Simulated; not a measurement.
**GaH3 (triplet): inputs that go wrong at distance Ga1–H2 = 4.314 Å**

3 inputs are run for GaH3 (triplet) as typed; the log has to tell whether the result can be used and what must change.

Computed with an electronic-structure code, Gaussian basis. Level: the settings change from run to run.

13 further runs of the same task are left out: 9 that didn't finish, 4 set aside as unsound or not needed.

## (1) The geometry

The geometry derives from a PBE0/def2-TZVP stationary point (not a proven minimum). One bond is set to the value named and the two fragments are kept rigid. No spin-orbit coupling is included. The filled d shell of Ga may be among the frozen orbitals whatever the setting's name suggests; the logs give the count.

4 atoms, charge 0, spin multiplicity 3.

Atoms are counted from 1 here; the program's logs count them from 0.

Bond lengths: Ga1–H3 1.955 Å, Ga1–H4 1.955 Å, H3–H4 0.811 Å. Angles: H3–Ga1–H4 23.9°, Ga1–H3–H4 78.0°, Ga1–H4–H3 78.0°.

## (2) Input 1

The input, in.yaml:

```yaml
crystal:
  periodic: [false, false, false]
  atoms:
    - {symbol: Ga, position_ang: [0.000000, 0.063642, -0.033866]}
    - {symbol: H, position_ang: [0.000000, -4.033849, -1.383372]}
    - {symbol: H, position_ang: [0.405418, -0.184242, 1.863010]}
    - {symbol: H, position_ang: [-0.405418, -0.184242, 1.863010]}
basis:
  gaussian: {orbitals: cc-pVDZ}
magnetization: {spin_polarized: false, initial_magnetization: 2}
hamiltonian: {xc: r2scan}
correlation: {active_space: {window: {electrons: 4, orbitals: 4}}}
```

Started as:

```console
$ dft run in.yaml --threads 1 --pin off --events-out ev --progress --plain --max-ram 2393MiB
```

The program printed:

```text
Error: invalid value for `correlation.active_space`: it starts from restricted Hartree–Fock orbitals; set hamiltonian.xc: hf without magnetization.spin_polarized
```

Wall time 0.03 s (1 thread of Arm Neoverse V2, shared host).

What is wrong: The run was refused. An active space is asked on a functional's orbitals. To mend it, start from Hartree-Fock.

## (3) Input 2

The input, in.yaml:

```yaml
crystal:
  periodic: [false, false, false]
  atoms:
    - {symbol: Ga, position_ang: [0.000000, 0.063642, -0.033866]}
    - {symbol: H, position_ang: [0.000000, -4.033849, -1.383372]}
    - {symbol: H, position_ang: [0.405418, -0.184242, 1.863010]}
    - {symbol: H, position_ang: [-0.405418, -0.184242, 1.863010]}
basis:
  gaussian: {orbitals: cc-pVDZ}
correlation: {method: sc_nevpt2, electrons: outside_noble_gas, active_space: {window: {electrons: 4, orbitals: 4}}}
magnetization: {spin_polarized: true, initial_magnetization: 2}
```

Launched as before.

The program printed:

```text
Error: invalid value for `correlation.active_space`: it starts from restricted Hartree–Fock orbitals; set hamiltonian.xc: hf without magnetization.spin_polarized
```

It took 0.03 s on 1 thread of Arm Neoverse V2, shared host.

What is wrong: The run was refused. An active space is asked on unrestricted orbitals. Fix: drop spin_polarized: true.

## (4) Input 3

The input, in.yaml:

```yaml
crystal:
  periodic: [false, false, false]
  atoms:
    - {symbol: Ga, position_ang: [0.000000, 0.033679, -0.017922]}
    - {symbol: H, position_ang: [0.000000, -2.134713, -0.732080]}
    - {symbol: H, position_ang: [0.214547, -0.097501, 0.985905]}
    - {symbol: H, position_ang: [-0.214547, -0.097501, 0.985905]}
basis:
  gaussian: {orbitals: def2-SVPD}
magnetization: {spin_polarized: true, initial_magnetization: 2}
hamiltonian: {xc: {name: PBE}}
correlation: {method: ccsd_t, electrons: outside_noble_gas}
```

Launched as before.

The program printed, shortened:

```text
Functional definition: PBE
  name "PBE"
  cite "Perdew, Burke & Ernzerhof, Phys. Rev. Lett. 77, 3865 (1996) doi:10.1103/PhysRevLett.77.3865"
  parent pbe
[...]
598 factors; integrals over basis functions are off by at most 5.7e-4 eV
[...]
mean field -52390.77617993 eV, -1925.3255128689 hartree, gradient 3.9e-6 eV, S^2 2.006522; 0 other end points of the search recorded, 0 dependent functions left out
14 core orbitals not correlated: weight in the atoms' cores, before any rotation towards them, 0.798 or more for the frozen orbitals, at most 0.191 for the correlated occupied ones
reference -52352.90521523 eV, -1923.9337805862 hartree; 4, 2 occupied and 44, 46 virtual orbitals, 598 factors
second order -2.07969282 eV of doubles, -0.23888951 eV of singles
cycle   1  -2.70060447 eV  change   -3.8e-1 eV  update   6.1e-2
[...]
cycle  14  -2.91562096 eV  change   -4.6e-6 eV  update   2.6e-6
perturbative correction -0.06618909 eV, -0.0024324041 hartree
Total energy: -52355.88702528 eV, -1924.0433600842 hartree
```

It took 1.9 s on 1 thread of Arm Neoverse V2, shared host.

What is wrong: The run converged, which proves nothing about the input. The coordinates are scaled by the bohr-ångström factor. The shortest distance is 0.43 Å, against 0.81 Å in the geometry of step 1. Its energy belongs to another geometry. Cure: restore the coordinates in ångström.

## (5) Summary

| input | level | ended | cause | time |
| --- | --- | --- | --- | --- |
| 1 | CASSCF(4,4)/cc-pVDZ | refused | an active space is asked on a functional's orbitals | 0.03 s |
| 2 | NEVPT2(4,4)/cc-pVDZ | refused | an active space is asked on unrestricted orbitals | 0.03 s |
| 3 | CCSD(T)/def2-SVPD | converged | the coordinates are scaled by the bohr-ångström factor | 1.9 s |

2 refused, 1 converged. The input that converges on a wrong geometry or spin is the dangerous one: no error points at it, so geometry and ⟨S²⟩ have to be checked.
